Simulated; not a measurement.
# LiZn: a listed cell, distorted in several ways

How do energy, forces, pressure and gap of LiZn change under further strains and shifts, other functionals? Each case is one self-consistent run.

Program: an electronic-structure code. Level of theory: DFT PBEsol, scalar-relativistic, plane waves, PAW. These are calculated values, not measurements.

1 further run of the same task is left out (set aside as unsound or not needed).

### Step 1. The starting structure

Symmetry: Fd-3m, No. 227, cubic system. Conventional cell: a = 6.222 Å, b = 6.222 Å, c = 6.222 Å, α = 90.00°, β = 90.00°, γ = 90.00°. Around Li (site symmetry -43m) lie 4 Li at 2.69 Å and 4 Zn at 2.69 Å. Around Zn (site symmetry -43m) lie 4 Li at 2.69 Å and 4 Zn at 2.69 Å.

Structure file:

```
Li Zn
1.0
     0.00000    3.11100    3.11100
     3.11100    0.00000    3.11100
     3.11100    3.11100    0.00000
Li Zn
2 2
Direct
  0.50000 0.50000 0.50000
  0.75000 0.75000 0.75000
  0.00000 0.00000 0.00000
  0.25000 0.25000 0.25000
```

The structure comes from the Crystallography Open Database.

### Step 2. Functional and cell changed: LDA

The change: strain xx, yy, zz, yz, xz, xy = +0.1, +0.1, +0.1, +0.0, +0.0, +0.0 %.

Contents of input.yaml:

```yaml
crystal:
  lattice:
    - [0.0, 3.11498208, 3.11498208]
    - [3.11498208, 0.0, 3.11498208]
    - [3.11498208, 3.11498208, 0.0]
  atoms:
    - { symbol: Li, position: [0.5, 0.5, 0.5] }
    - { symbol: Li, position: [0.75, 0.75, 0.75] }
    - { symbol: Zn, position: [0.0, 0.0, 0.0] }
    - { symbol: Zn, position: [0.25, 0.25, 0.25] }
basis:
  ecutwfc: 420
kpoints:
  mp_grid: { grid: [12, 12, 12] }
hamiltonian:
  xc: lda
scf:
  occupations: { method: gaussian, width: 0.1 }
output:
  forces: true
  stress: true
  eigenvalues: true
```

Run with:

```console
$ dft run input.yaml --threads 1 --pin off --max-ram 1331MiB --backend cpu --events-out ev --progress --plain --runs-dir out
```

What it wrote (excerpt; [...] marks lines left out):

```text
Warning: RAYON_NUM_THREADS=1 ignored (pool sized by the plan → 1); use --threads N
[...]
Pseudopotentials: kind: paw
Pseudopotential: Li, paw, valence charge 3, recommended cutoff 420 eV (normal), Li.paw
Pseudopotential: Zn, paw, valence charge 12, recommended cutoff 420 eV (normal), Zn.paw
Functional definition: SPW92
[...]
Crystal: 4 atoms, lattice volume = 60.450 Å³
Basis set: ecut = 420 eV, 1243 PW (Γ)
Bands: 19, of which v1, the nominal top of the filled ones, is band 15 counted from 1 (14 counted from 0)
Symmetry: 48 space group operations
Space group: Fd-3m (ITA 227), of the structure as read, at distance tolerance 3.9e-5 Å
k-points: 72 of 1728
[...]
SCF iter   1: F=—  HF=-6896.583048 eV  |F-HF|=—  |Δ(HF+E_count)|=         —  Δρ=5.43e-3  dr2=1.04e-2  ethr=1.77e-3  ⟨swp⟩=5.8  Hψ=6078  notcnv=0
[...]
SCF iter   7: F=-6896.570651 eV  HF=-6896.570651 eV  |F-HF|=7.11e-9  |Δ(HF+E_count)|=   8.86e-8  Δρ=9.72e-6  dr2=3.70e-8  ethr=3.33e-10  ⟨swp⟩=4.3  Hψ=5875  notcnv=0
[...]
SCF converged after 7 iterations
Free energy (F): -6896.570651 eV
[...]
E sigma→0 (E₀):  -6896.566924 eV
Entropy (-TS):   -0.007452 eV (-1.863 meV/atom)
Fermi energy:    5.930345 eV
[...]
--- Forces (eV/Å), atoms counted from 1 ---
  atom   1  Li    -0.00000000    -0.00000000     0.00000000
  atom   2  Li    -0.00000000    -0.00000000    -0.00000000
  atom   3  Zn     0.00000000     0.00000000    -0.00000000
  atom   4  Zn     0.00000000    -0.00000000     0.00000000
[...]
--- Stress (GPa, compression-positive) ---
       -5.758332       0.000000      -0.000000
        0.000000      -5.758332       0.000000
        0.000000       0.000000      -5.758332
  P = ⅓ Tr σ = -5.7583 GPa (-57.583 kbar)
--- Band table (eV; the first three rows and the last of 72) ---
  k-point 0: bands = ["-39.1269", "-39.0740", "-1.5977", "-1.3594", "-1.3594", "-1.3594", "-1.3403", "-1.3403", "-0.9753", "-0.9753", "-0.9753", "-0.7976", "-0.7976", "9.3118", "9.3118", "9.3118", "9.4375", "9.4375", "9.4375"]
[...]
```

It took 3.8 s on 1 thread of an x86-64 CPU, shared host; peak memory 0.41 GiB.

### Step 3. Changed: xc_grid 2

input.yaml, as its differences from that of step 2:

```diff
@@ -12,2 +12,3 @@
   ecutwfc: 420
+  xc_grid: 2
 kpoints:
@@ -20,3 +21,3 @@
   forces: true
+  eigenvalues: true
   stress: true
-  eigenvalues: true
```

Run with:

```console
$ dft run input.yaml --threads 1 --pin off --max-ram 1331MiB --backend cpu --events-out ev --progress --plain --runs-dir out
```

What it wrote (excerpt; [...] marks lines left out):

```text
Warning: RAYON_NUM_THREADS=1 ignored (pool sized by the plan → 1); use --threads N
[...]
[... 4 set-up lines as earlier in the session ...]
[...]
Crystal: 4 atoms, lattice volume = 60.450 Å³
Basis set: ecut = 420 eV, 1243 PW (Γ), exchange–correlation on 60×60×60 points (8 copies of the dense FFT grid, shifted against one another)
Bands: 19, of which v1, the nominal top of the filled ones, is band 15 counted from 1 (14 counted from 0)
[... 2 set-up lines as earlier in the session ...]
k-points: 72 of 1728
[...]
SCF iter   1: F=—  HF=-6896.583048 eV  |F-HF|=—  |Δ(HF+E_count)|=         —  Δρ=5.43e-3  dr2=1.04e-2  ethr=1.77e-3  ⟨swp⟩=5.8  Hψ=6078  notcnv=0
[...]
SCF converged after 7 iterations
Free energy (F): -6896.570651 eV
[...]
E sigma→0 (E₀):  -6896.566924 eV
Entropy (-TS):   -0.007452 eV (-1.863 meV/atom)
Fermi energy:    5.930345 eV
[...]
--- Forces (eV/Å), atoms counted from 1 ---
  atom   1  Li    -0.00000000     0.00000000     0.00000000
  atom   2  Li    -0.00000000     0.00000000     0.00000000
  atom   3  Zn     0.00000000    -0.00000000     0.00000000
  atom   4  Zn     0.00000000     0.00000000    -0.00000000
[...]
--- Stress (GPa, compression-positive) ---
       -5.758315      -0.000000      -0.000000
       -0.000000      -5.758315       0.000000
        0.000000      -0.000000      -5.758315
  P = ⅓ Tr σ = -5.7583 GPa (-57.583 kbar)
--- Band table (eV; the first three rows and the last of 72) ---
  k-point 0: bands = ["-39.1269", "-39.0740", "-1.5977", "-1.3594", "-1.3594", "-1.3594", "-1.3403", "-1.3403", "-0.9753", "-0.9753", "-0.9753", "-0.7976", "-0.7976", "9.3118", "9.3118", "9.3118", "9.4375", "9.4375", "9.4375"]
[...]
```

It took 4.1 s on 1 thread of an x86-64 CPU, shared host; peak memory 0.41 GiB.

```tsv
run	ending	energy change	pressure (GPa)	gap (eV)	force (eV/Å)	cycles	time
step 2	converged	0	-5.8	0.00	0.00	7	3.8 s
variant	converged	0.0 meV/atom	-5.8	0.00	0.00	7	4.1 s
```

Changing the numerical grids hardly moves the energy: 0.0 meV/atom.

### Step 4. A distortion that keeps the symmetry

Against the listed cell: strain xx, yy, zz, yz, xz, xy = +4.5, +4.5, +4.5, +0.0, +0.0, +0.0 %.

input.yaml, as its differences from that of step 2:

```diff
@@ -2,5 +2,5 @@
   lattice:
-    - [0.0, 3.11498208, 3.11498208]
-    - [3.11498208, 0.0, 3.11498208]
-    - [3.11498208, 3.11498208, 0.0]
+    - [0.0, 3.25034169, 3.25034169]
+    - [3.25034169, 0.0, 3.25034169]
+    - [3.25034169, 3.25034169, 0.0]
   atoms:
@@ -15,3 +15,3 @@
 hamiltonian:
-  xc: lda
+  xc: pbesol
 scf:
```

Run with:

```console
$ dft run input.yaml --threads 1 --pin off --max-ram 1331MiB --backend cpu --events-out ev --progress --plain --runs-dir out
```

What it wrote (excerpt; [...] marks lines left out):

```text
Warning: RAYON_NUM_THREADS=1 ignored (pool sized by the plan → 1); use --threads N
[...]
[... 3 set-up lines as earlier in the session ...]
Functional definition: PBEsol
[...]
Crystal: 4 atoms, lattice volume = 68.678 Å³
Basis set: ecut = 420 eV, 1363 PW (Γ), exchange–correlation on 64×64×64 points (8 copies of the dense FFT grid, shifted against one another)
Bands: 19, of which v1, the nominal top of the filled ones, is band 15 counted from 1 (14 counted from 0)
[... 1 set-up line as earlier in the session ...]
Space group: Fd-3m (ITA 227), of the structure as read, at distance tolerance 4.1e-5 Å
k-points: 72 of 1728
[...]
SCF iter   1: F=—  HF=-6968.290793 eV  |F-HF|=—  |Δ(HF+E_count)|=         —  Δρ=1.94e-3  dr2=1.34e-3  ethr=1.77e-3  ⟨swp⟩=5.5  Hψ=6052  notcnv=0
[...]
SCF converged after 8 iterations
Free energy (F): -6968.287827 eV
[...]
E sigma→0 (E₀):  -6968.283605 eV
Entropy (-TS):   -0.008445 eV (-2.111 meV/atom)
Fermi energy:    5.065316 eV
[...]
--- Forces (eV/Å), atoms counted from 1 ---
  atom   1  Li    -0.00000000    -0.00000000     0.00000000
  atom   2  Li    -0.00000000     0.00000000     0.00000000
  atom   3  Zn     0.00000000     0.00000000    -0.00000000
  atom   4  Zn     0.00000000    -0.00000000    -0.00000000
[...]
--- Stress (GPa, compression-positive) ---
       -6.337486       0.000000       0.000000
       -0.000000      -6.337486      -0.000000
        0.000000      -0.000000      -6.337486
  P = ⅓ Tr σ = -6.3375 GPa (-63.375 kbar)
--- Band table (eV; the first three rows and the last of 72) ---
  k-point 0: bands = ["-40.5603", "-40.5287", "-1.9758", "-1.9758", "-1.9758", "-1.9659", "-1.9610", "-1.9610", "-1.6703", "-1.6703", "-1.6703", "-1.5403", "-1.5403", "8.1665", "8.1665", "8.1665", "8.3208", "8.3208", "8.3208"]
[...]
```

Run time: 4.9 s. Hardware: 1 thread of an x86-64 CPU, shared host; peak memory 0.43 GiB.

### Step 5. The same system, input altered

input.yaml, as its differences from that of step 4:

```diff
@@ -18,5 +18,9 @@
   occupations: { method: gaussian, width: 0.1 }
+  max_iter: 100
 output:
   forces: true
+  eigenvalues: true
   stress: true
-  eigenvalues: true
+magnetization:
+  spin_polarized: true
+  initial_magnetization: 15
```

Run with:

```console
$ dft run input.yaml --threads 1 --pin off --max-ram 1331MiB --backend cpu --events-out ev --progress --plain --runs-dir out
```

What it wrote (excerpt; [...] marks lines left out):

```text
Warning: RAYON_NUM_THREADS=1 ignored (pool sized by the plan → 1); use --threads N
[...]
[... 4 set-up lines as earlier in the session ...]
[...]
Crystal: 4 atoms, lattice volume = 68.678 Å³
Basis set: ecut = 420 eV, 1363 PW (Γ), exchange–correlation on 64×64×64 points (8 copies of the dense FFT grid, shifted against one another)
Bands: 27, of which v1, the nominal top of the filled ones, is band 15 counted from 1 (14 counted from 0)
[... 2 set-up lines as earlier in the session ...]
Magnetic group: BNS 227.128 (UNI 1630), of the structure as read, at distance tolerance 4.1e-5 Å
k-points: 72 of 1728
[...]
Starting moments: Σ|m| = 15 μB on 4 of 4 sites
[...]
WARN: the starting moments were not kept: the SCF closed with an absolute magnetisation of 3.6e-6 μB, where they sum to 15 μB in size (4 sites). That is at most 0.1 of that sum. Measured as dr2_m measures the in/out step, that magnetisation stands 6.0e-13 eV from none, at or under the [...]
SCF converged after 16 iterations
Magnetization: 0.0000 μB (15.0000 up, 15.0000 down)
Absolute magnetization: 0.0000 μB (∫|ρ↑−ρ↓|, with the PAW one-centre terms)
Spin contamination: 0.0000 ħ² per cell (⟨S²⟩ above its minimum at these occupations)
Per-site moments (μB) at R_I (Å): [(6.535794097023776e-7, 1.1611373707393533), (6.535794097005634e-7, 1.1611373707393533), (-8.068745215562843e-8, 1.1611373707393533), (-8.068745235157148e-8, 1.1611373707393533)]
Free energy (F): -6968.287827 eV
[...]
E sigma→0 (E₀):  -6968.283605 eV
Entropy (-TS):   -0.008445 eV (-2.111 meV/atom)
Fermi energy:    5.065310 eV
[...]
--- Forces (eV/Å), atoms counted from 1 ---
  atom   1  Li    -0.00000000     0.00000000    -0.00000000
  atom   2  Li     0.00000000    -0.00000000     0.00000000
  atom   3  Zn    -0.00000000     0.00000000     0.00000000
  atom   4  Zn    -0.00000000    -0.00000000     0.00000000
[...]
--- Stress (GPa, compression-positive) ---
       -6.337432      -0.000000       0.000000
       -0.000000      -6.337432       0.000000
       -0.000000      -0.000000      -6.337432
  P = ⅓ Tr σ = -6.3374 GPa (-63.374 kbar)
--- Band table (eV; the first three rows and the last of 144) ---
[... band rows left out ...]
[...]
```

Run time: 20 s. Hardware: 1 thread of an x86-64 CPU, shared host; peak memory 0.52 GiB.

### Step 6. A look at that input

This run ends as converged, with warnings (seeded moment not kept). Its log warns: «the starting moments were not kept: the SCF closed with an absolute magnetisation of 3.6e-6 μB, where they sum to 15 μB in size (4 sites) ...»

In the input, magnetization.spin_polarized is true; magnetization.initial_magnetization is 15. The risk: unrealistic starting moment. The run ends with a total moment of 0.00 μB. No harm here: the energy lies within 1 meV an atom of the sound run's.

To undo it: delete magnetization.spin_polarized and magnetization.initial_magnetization (the default then holds).

```tsv
run	ending	energy change	pressure (GPa)	gap (eV)	force (eV/Å)	cycles	time
step 4	converged	0	-6.3	0.00	0.00	8	4.9 s
altered	converged	0.0 meV/atom	-6.3	0.00	0.00	16	20 s
```

With the changed spin polarisation the energy stays within 0.5 meV/atom: no moment survives, so both runs end on the same non-magnetic state.

### Step 7. A change within a subgroup

Against the listed cell: strain xx, yy, zz, yz, xz, xy = +0.3, +0.3, +0.3, -1.0, +1.0, -1.0 %; atoms moved by 0.06 Å root mean square, at most 0.08 Å.

Contents of input.yaml:

```yaml
crystal:
  lattice:
    - [0.0, 3.08819637, 3.08819637]
    - [3.15041637, -0.06222, 3.15041637]
    - [3.08819637, 3.08819637, 0.0]
  atoms:
    - { symbol: Li, position: [0.4925002838, 0.5224991487, 0.4925002838] }
    - { symbol: Li, position: [0.7574997162, 0.7275008513, 0.7574997162] }
    - { symbol: Zn, position: [-0.0023975989, 0.0071927967, -0.0023975989] }
    - { symbol: Zn, position: [0.2523975989, 0.2428072033, 0.2523975989] }
basis:
  ecutwfc: 420
kpoints:
  mp_grid: { grid: [12, 10, 12] }
hamiltonian:
  xc: pbesol
scf:
  occupations: { method: gaussian, width: 0.1 }
output:
  forces: true
  stress: true
  eigenvalues: true
```

Run with:

```console
$ dft run input.yaml --threads 1 --pin off --max-ram 1331MiB --backend cpu --events-out ev --progress --plain --runs-dir out
```

What it wrote (excerpt; [...] marks lines left out):

```text
Warning: crystal.symmetry: narrowed to the stabiliser of the k-point mesh — unitary ops 12 → 4; excluded 8 operations that carry a point of the 12×10×12 mesh (shift [0, 0, 0]) off the mesh (the run samples exactly the mesh kpoints.mp_grid names, as under crystal.symmetry.detect: false, [...]
Warning: RAYON_NUM_THREADS=1 ignored (pool sized by the plan → 1); use --threads N
[...]
[... 4 set-up lines as earlier in the session ...]
[...]
Crystal: 4 atoms, lattice volume = 60.684 Å³
Basis set: ecut = 420 eV, 1207 PW (Γ), exchange–correlation on 60×60×60 points (8 copies of the dense FFT grid, shifted against one another)
Bands: 19, of which v1, the nominal top of the filled ones, is band 15 counted from 1 (14 counted from 0)
Symmetry: 4 space group operations
k-points: 398 of 1440
[...]
SCF iter   1: F=—  HF=-6968.513199 eV  |F-HF|=—  |Δ(HF+E_count)|=         —  Δρ=2.16e-3  dr2=1.17e-3  ethr=1.77e-3  ⟨swp⟩=5.7  Hψ=33974  notcnv=0
[...]
SCF iter   9: F=-6968.509694 eV  HF=-6968.509694 eV  |F-HF|=2.57e-8  |Δ(HF+E_count)|=   4.35e-8  Δρ=8.31e-6  dr2=2.44e-8  ethr=3.33e-10  ⟨swp⟩=4.7  Hψ=26695  notcnv=0
[...]
SCF converged after 9 iterations
Free energy (F): -6968.509694 eV
[...]
E sigma→0 (E₀):  -6968.506020 eV
Entropy (-TS):   -0.007347 eV (-1.837 meV/atom)
Fermi energy:    6.046130 eV
[...]
--- Forces (eV/Å), atoms counted from 1 ---
  atom   1  Li    -0.16091650     0.16045770    -0.16091650
  atom   2  Li     0.16091650    -0.16045770     0.16091650
  atom   3  Zn    -0.09714076     0.10003605    -0.09714076
  atom   4  Zn     0.09714076    -0.10003605     0.09714076
[...]
--- Stress (GPa, compression-positive) ---
       -3.339343       0.521096      -0.506374
        0.521096      -3.324050       0.521096
       -0.506374       0.521096      -3.339343
  P = ⅓ Tr σ = -3.3342 GPa (-33.342 kbar)
--- Band table (eV; the first three rows and the last of 398) ---
  k-point 0: bands = ["-39.3098", "-39.2561", "-1.4487", "-1.1444", "-1.1443", "-1.1089", "-1.1089", "-1.0822", "-0.7732", "-0.7250", "-0.7249", "-0.5622", "-0.5621", "9.0020", "9.4222", "9.4226", "9.4860", "9.8480", "9.8482"]
[...]
```

Run time: 23 s. Hardware: 1 thread of an x86-64 CPU, shared host; peak memory 0.67 GiB.

### Step 8. Variant: ecutrho_ratio 9, occupations.width 0.15

input.yaml, as its differences from that of step 7:

```diff
@@ -12,2 +12,3 @@
   ecutwfc: 420
+  ecutrho_ratio: 9
 kpoints:
@@ -17,6 +18,6 @@
 scf:
-  occupations: { method: gaussian, width: 0.1 }
+  occupations: { method: gaussian, width: 0.15 }
 output:
   forces: true
+  eigenvalues: true
   stress: true
-  eigenvalues: true
```

Run with:

```console
$ dft run input.yaml --threads 1 --pin off --max-ram 1331MiB --backend cpu --events-out ev --progress --plain --runs-dir out
```

What it wrote (excerpt; [...] marks lines left out):

```text
Warning: crystal.symmetry: narrowed to the stabiliser of the k-point mesh — unitary ops 12 → 4; excluded 8 operations that carry a point of the 12×10×12 mesh (shift [0, 0, 0]) off the mesh (the run samples exactly the mesh kpoints.mp_grid names, as under crystal.symmetry.detect: false, [...]
Warning: RAYON_NUM_THREADS=1 ignored (pool sized by the plan → 1); use --threads N
[...]
[... 4 set-up lines as earlier in the session ...]
[...]
Crystal: 4 atoms, lattice volume = 60.684 Å³
Basis set: ecut = 420 eV, 1207 PW (Γ), exchange–correlation on 90×90×90 points (8 copies of the dense FFT grid, shifted against one another)
Bands: 19, of which v1, the nominal top of the filled ones, is band 15 counted from 1 (14 counted from 0)
[... 1 set-up line as earlier in the session ...]
k-points: 398 of 1440
[...]
SCF iter   1: F=—  HF=-6968.517681 eV  |F-HF|=—  |Δ(HF+E_count)|=         —  Δρ=2.16e-3  dr2=1.18e-3  ethr=1.77e-3  ⟨swp⟩=5.4  Hψ=33521  notcnv=0
[...]
SCF iter   9: F=-6968.514171 eV  HF=-6968.514171 eV  |F-HF|=2.52e-8  |Δ(HF+E_count)|=   4.33e-8  Δρ=8.19e-6  dr2=2.38e-8  ethr=3.33e-10  ⟨swp⟩=4.6  Hψ=26509  notcnv=0
[...]
SCF converged after 9 iterations
Free energy (F): -6968.514171 eV
[...]
E sigma→0 (E₀):  -6968.506247 eV
Entropy (-TS):   -0.015849 eV (-3.962 meV/atom)
Fermi energy:    6.047555 eV
[...]
--- Forces (eV/Å), atoms counted from 1 ---
  atom   1  Li    -0.16096573     0.16068077    -0.16096573
  atom   2  Li     0.16096573    -0.16068077     0.16096573
  atom   3  Zn    -0.09646045     0.09854521    -0.09646045
  atom   4  Zn     0.09646045    -0.09854521     0.09646045
[...]
--- Stress (GPa, compression-positive) ---
       -3.324211       0.527758      -0.528185
        0.527758      -3.333467       0.527758
       -0.528185       0.527758      -3.324211
  P = ⅓ Tr σ = -3.3273 GPa (-33.273 kbar)
--- Band table (eV; the first three rows and the last of 398) ---
  k-point 0: bands = ["-39.3101", "-39.2564", "-1.4486", "-1.1441", "-1.1441", "-1.1087", "-1.1087", "-1.0822", "-0.7731", "-0.7247", "-0.7247", "-0.5620", "-0.5619", "9.0020", "9.4224", "9.4227", "9.4858", "9.8480", "9.8483"]
[...]
```

Wall time 19 s (1 thread of an x86-64 CPU, shared host); peak memory 0.74 GiB.

```tsv
run	ending	energy change	pressure (GPa)	gap (eV)	force (eV/Å)	cycles	time
step 7	converged	0	-3.3	0.00	0.28	9	23 s
variant	converged	-0.1 meV/atom (σ→0)	-3.3	0.00	0.28	9	19 s
```

Changing the numerical grids and smearing leaves the energy as it was (-0.1 meV/atom).

### Step 9. Functional and cell changed: r2SCAN

Against the listed cell: strain xx, yy, zz, yz, xz, xy = -2.6, -2.6, -2.6, +0.0, +0.0, +0.0 %.

Contents of input.yaml:

```yaml
crystal:
  lattice:
    - [0.0, 3.02952291, 3.02952291]
    - [3.02952291, 0.0, 3.02952291]
    - [3.02952291, 3.02952291, 0.0]
  atoms:
    - { symbol: Li, position: [0.5, 0.5, 0.5] }
    - { symbol: Li, position: [0.75, 0.75, 0.75] }
    - { symbol: Zn, position: [0.0, 0.0, 0.0] }
    - { symbol: Zn, position: [0.25, 0.25, 0.25] }
basis:
  ecutwfc: 500
kpoints:
  mp_grid: { grid: [12, 12, 12] }
hamiltonian:
  xc: r2scan
scf:
  occupations: { method: gaussian, width: 0.1 }
output:
  forces: true
  stress: true
  eigenvalues: true
```

Run with:

```console
$ dft run input.yaml --threads 1 --pin off --max-ram 1331MiB --backend cpu --events-out ev --progress --plain --runs-dir out
```

What it wrote (excerpt; [...] marks lines left out):

```text
Warning: RAYON_NUM_THREADS=1 ignored (pool sized by the plan → 1); use --threads N
[...]
[... 1 set-up line as earlier in the session ...]
Pseudopotential: Li, paw, valence charge 3, recommended cutoff 500 eV (meta_gga), Li.paw
Pseudopotential: Zn, paw, valence charge 12, recommended cutoff 500 eV (meta_gga), Zn.paw
Functional definition: r2SCAN
[...]
Crystal: 4 atoms, lattice volume = 55.610 Å³
Basis set: ecut = 500 eV, 1411 PW (Γ), exchange–correlation on 128×128×128 points (64 copies of the dense FFT grid, shifted against one another)
Bands: 19, of which v1, the nominal top of the filled ones, is band 15 counted from 1 (14 counted from 0)
[... 1 set-up line as earlier in the session ...]
Space group: Fd-3m (ITA 227), of the structure as read, at distance tolerance 3.8e-5 Å
k-points: 72 of 1728
[...]
SCF converged after 8 iterations
Free energy (F): -7062.443861 eV
[...]
E sigma→0 (E₀):  -7062.440270 eV
Entropy (-TS):   -0.007183 eV (-1.796 meV/atom)
Fermi energy:    6.909241 eV
[...]
--- Forces (eV/Å), atoms counted from 1 ---
  atom   1  Li    -0.00000000    -0.00000000     0.00000000
  atom   2  Li    -0.00000000    -0.00000000    -0.00000000
  atom   3  Zn     0.00000000     0.00000000    -0.00000000
  atom   4  Zn     0.00000000    -0.00000000    -0.00000000
[...]
--- Stress (GPa, compression-positive) ---
        0.853417      -0.000000       0.000000
        0.000000       0.853417       0.000000
        0.000000       0.000000       0.853417
  P = ⅓ Tr σ = 0.8534 GPa (8.534 kbar)
--- Band table (eV; the first three rows and the last of 72) ---
  k-point 0: bands = ["-40.5711", "-40.5080", "-1.4397", "-0.7162", "-0.7162", "-0.7162", "-0.7078", "-0.7078", "-0.2668", "-0.2668", "-0.2668", "-0.0350", "-0.0350", "10.6556", "10.6556", "10.6556", "10.8096", "10.8096", "10.8096"]
[...]
```

Wall time 9.2 s (1 thread of an x86-64 CPU, shared host); peak memory 0.57 GiB.

### Step 10. All points side by side

| step | case | energy (meV/atom) | pressure (GPa) | largest force (eV/Å) | gap on the mesh (eV) |
| --- | --- | --- | --- | --- | --- |
| 2 | functional and cell changed: LDA | n/a | -5.8 | 0.00 | 0.00 |
| 4 | a distortion that keeps the symmetry | +0.0 | -6.3 | 0.00 | 0.00 |
| 7 | a change within a subgroup | -55.6* | -3.3 | 0.28 | 0.00 |
| 9 | functional and cell changed: r2SCAN | n/a | 0.9 | 0.00 | 0.00 |

Energies are counted from step 4, with the smearing taken to zero; a star marks another k mesh, which can shift energies by itself, so starred rows don't rank against the others. Other atoms or functionals have another zero of energy (n/a). A gap of 0.00 means none on the mesh at this level.

Among the distorted cells of the listed formula and level the largest force, 0.28 eV/Å, comes in step 7, shared by 2 atoms. The distorted cells of the listed formula and level show no gap on the mesh.
